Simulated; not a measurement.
**TiRe (Pm-3m): surface slab in Python**

The task is a surface slab, for TiRe (Pm-3m).

All numbers are computed with the Python package of the program. Level of theory: DFT PBEsol, plane waves, PAW.

## 1. Starting point

Symmetry: Pm-3m, No. 221, cubic system. Conventional cell: a = 3.118 Å, b = 3.118 Å, c = 3.118 Å, α = 90.00°, β = 90.00°, γ = 90.00°. Around Ti (site symmetry m-3m) lie 8 Re at 2.70 Å. Re (site symmetry m-3m) has 8 Ti at 2.70 Å as nearest neighbours.

Input file tire.cif:

```cif
data_TiRe
_cell_length_a 3.118000
_cell_length_b 3.118000
_cell_length_c 3.118000
_cell_angle_alpha 90.00000
_cell_angle_beta 90.00000
_cell_angle_gamma 90.00000
_symmetry_space_group_name_H-M 'P 1'
_symmetry_Int_Tables_number 1
loop_
_symmetry_equiv_pos_as_xyz
'x, y, z'
loop_
_atom_site_label
_atom_site_type_symbol
_atom_site_fract_x
_atom_site_fract_y
_atom_site_fract_z
Ti1 Ti    0.500000    0.500000    0.500000
Re2 Re    0.000000    0.000000    0.000000
```

## 2. Script

tire_slab.py

```python
"""Cutting and solving a surface of TiRe."""

import dft as az
from ase.build import surface
from ase.io import read
import numpy as np

atoms = read("tire.cif")
# the plane is named in the basis of this cell
slab = surface(atoms, (1, 0, 0), 2, vacuum=7.0)
slab.pbc = True

print(slab.get_chemical_formula(), "area {:.3f} A^2, cell height {:.2f} A".format(np.linalg.norm(np.cross(slab.cell[0], slab.cell[1])), slab.cell[2, 2]))


def common(structure):
    return (
        az.Crystal.from_ase(structure).calculation()
        .functional("PBEsol")
        .basis(18 * az.Ha)
        .occupations("Fermi-Dirac", width=0.1)
    )


setup = common(slab)
setup = setup.kpoints(6, 6, 1).electric_field(axis=3, dipole_correction=True)
setup = setup.relax(force_tolerance=0.03, max_steps=30)
outcome = setup.run(threads=1, pin="off")
r = outcome.report

print(f"slab free energy {r['free_energy_ev']:.4f} eV, Fermi level {r['fermi_energy_ev']:.3f} eV")
face = r["work_function"]
print("work function (eV), upper and lower face:", *(round(face[k], 3) for k in ("phi_plus_ev", "phi_minus_ev") if face.get(k) is not None))
print(f"dipole {face['dipole_moment_e_ang']:+.4f} e A")

# surface energy from the bulk energy at the same settings
bulk = common(atoms).kpoints(7, 7, 7).run(threads=1, pin="off").report
excess = r["free_energy_ev"] - bulk["free_energy_ev"] * len(slab) / len(atoms)
area = np.linalg.norm(np.cross(slab.cell[0], slab.cell[1]))
print(f"mean surface energy {excess / (2 * area) * 16.02177:.3f} J/m^2 ({1000 * excess / (2 * area):.1f} meV/A^2)")

print("atom   z before  z after (A)")
for atom, site in zip(slab, outcome.lattice.sites):
    print(f"{atom.symbol:3s} {atom.z:9.3f} {site.position_ang[2]:9.3f}")
```

## 3. The input behind the calls

The engine receives this input (first run):

```yaml
crystal:
  lattice:
    - [3.118, 0.0, 0.0]
    - [0.0, 3.118, 0.0]
    - [0.0, 0.0, 18.677]
  atoms:
    - { symbol: Ti, position: [0.5, 0.5, 0.4582641751887348] }
    - { symbol: Re, position: [0.0, 0.0, 0.3747925255662044] }
    - { symbol: Ti, position: [0.5, 0.5, 0.6252074744337955] }
    - { symbol: Re, position: [0.0, 0.0, 0.5417358248112653] }
basis:
  ecutwfc: 489.804952427784
kpoints:
  mp_grid:
    grid: [6, 6, 1]
hamiltonian:
  xc: pbesol
efield:
  axis: 3
  dipole_correction: true
scf:
  occupations:
    method: fermi_dirac
    width: 0.1
relax:
  f_tol: 0.03
  max_steps: 30
```

## 4. Launch

Run with:

```console
$ python tire_slab.py
```

The program printed:

```text
Re2Ti2 area 9.722 A^2, cell height 18.68 A
RunWarning: efield: at this solve's end the planar-averaged density reaches 2.39e-5 e/Å³ inside the ramp window [0.8965, 0.1035] (bound 1e-5 e/Å³); the window's nearer edge stands 5.07 Å from this solve's nearest atom along the axis. Its work functions, free energy, forces, stress, dipole, levels and responses can be off, and this figure does not tell by how much. A short vacuum, a low `basis.ecutwfc` or `basis.ecutrho_ratio` and negative occupations (`scf.occupations.method`) can put density there. See the manual's quickstart, § The vacuum guard
slab free energy -26419.7155 eV, Fermi level 3.844 eV
work function (eV), upper and lower face: 3.356 4.411
dipole +0.0567 e A
mean surface energy 3.413 J/m^2 (213.0 meV/A^2)
atom   z before  z after (A)
Ti      8.559     8.514
Re      7.000     7.216
Ti     11.677    11.470
Re     10.118    10.154
```

(Warnings from the package without file and line.)

It took 39 s on 1 thread of Intel Xeon Platinum 8259CL at 2.50GHz (Skylake/Cascade Lake), shared host; peak memory 0.56 GiB.

## 5. Inputs of later runs

The engine's inputs for the other runs:

Run 2, against run 1:

```diff
@@ -5 +5 @@
-    - [0.0, 0.0, 18.677]
+    - [0.0, 0.0, 3.118]
@@ -7,4 +7,2 @@
-    - { symbol: Ti, position: [0.5, 0.5, 0.4582641751887348] }
-    - { symbol: Re, position: [0.0, 0.0, 0.3747925255662044] }
-    - { symbol: Ti, position: [0.5, 0.5, 0.6252074744337955] }
-    - { symbol: Re, position: [0.0, 0.0, 0.5417358248112653] }
+    - { symbol: Ti, position: [0.5, 0.5, 0.5] }
+    - { symbol: Re, position: [0.0, 0.0, 0.0] }
@@ -15 +13 @@
-    grid: [6, 6, 1]
+    grid: [7, 7, 7]
@@ -18,3 +15,0 @@
-efield:
-  axis: 3
-  dipole_correction: true
@@ -25,3 +19,0 @@
-relax:
-  f_tol: 0.03
-  max_steps: 30
```

Lines on the test bed's own set-up are left out of the output.

## 6. The runs side by side

The 2 runs, in the order started:

```
run   kind of run          system  space group at the end     k mesh  efield.axis  efield.dipole_correction  energy from run 2 (meV/atom)  SCF cycles in all  CPU time (s)
  1    relaxation  TiRe (4 atoms)                    P4mm  [6, 6, 1]            3                       yes                       1035.58                 32            33
  2  single point  TiRe (2 atoms)                   Pm-3m  [7, 7, 7]      not set                   not set                          0.00                  6           1.3
```

Energies are free energies F = E - TS of the smeared occupations. 

## 7. The relaxation of run 1, step by step

The steps of the relaxation:

| step | energy from step 1 (eV/cell) | largest force component (eV/Å) |
| --- | --- | --- |
| 1 | 0.0000 | 1.7087 |
| 2 | -0.3829 | 0.5660 |
| 3 | -0.4064 | 0.0880 |
| 4 | -0.4068 | 0.0472 |
| 5 | -0.4069 | 0.0032 |

Step 1 is the start.

## 8. Potential across the slab (run 1)

```
z (Å)  potential (eV)
  0.0            7.73
  0.4            7.96
  0.8            8.20
  1.2            8.26
  1.7            8.26
  2.2            8.26
  2.6            8.25
  3.0            8.25
  3.5            8.25
  3.9            8.24
  4.3            8.22
  4.7            8.16
  5.1            7.99
  5.7            7.22
  6.1            5.35
  6.5           -0.50
  6.9           -9.05
  7.3          -11.95
  7.7           -9.01
  8.2           -6.01
  8.6           -5.28
  9.0           -3.22
  9.5           -4.90
 10.0          -11.08
 10.4          -11.60
 10.8           -8.05
 11.2           -5.98
 11.6           -4.89
 12.0           -1.22
 12.5            3.64
 12.9            5.65
 13.4            6.69
 13.8            6.99
 14.2            7.11
 14.7            7.16
 15.1            7.18
 15.5            7.19
 15.9            7.20
 16.3            7.20
 16.9            7.20
 17.3            7.20
 17.7            7.20
 18.1            7.42
 18.5            7.65
```

The table samples the curve, which swings with the atomic planes.

Vacuum levels 7.200 and 8.255 eV, Fermi level 3.844 eV.

## 9. Summary of results

| quantity | value |
| --- | --- |
| mean surface energy | 3.413 J/m² |
| runs compared | 2 |
| moves of the relaxation of run 1 | 4 |
| energy gained in run 1 | 101.7 meV/atom |
| last largest force component of run 1 | 0.0032 eV/Å |
| vacuum level less Fermi level, upper / lower face (run 1) | 3.36 / 4.41 eV |

Miller indices refer to the cell that the script starts from. The surface energy is the mean of both faces of a thin slab, not converged with thickness. Run 1: After 4 moves the largest shift is 0.216 Å, of atom 2 (Re). The two faces differ by 1.06 eV, so the slab carries a dipole. The mesh is modest for a metal, so energies can be off by several to tens of meV an atom and pressures by half a GPa or more; differences at equal mesh fare better. Only differences from the Fermi energy are physical; the zero of the scale is a convention. Spin-orbit coupling, which matters for elements this heavy, is left out. The slab is thin and cut from the structure as given; a cut can leave two unlike or polar faces, and the surface energy is then their mean. Miller indices refer to the vectors of the cell as typed, and the lattice isn't relaxed for this functional, so relaxation and surface energy can hold strain.
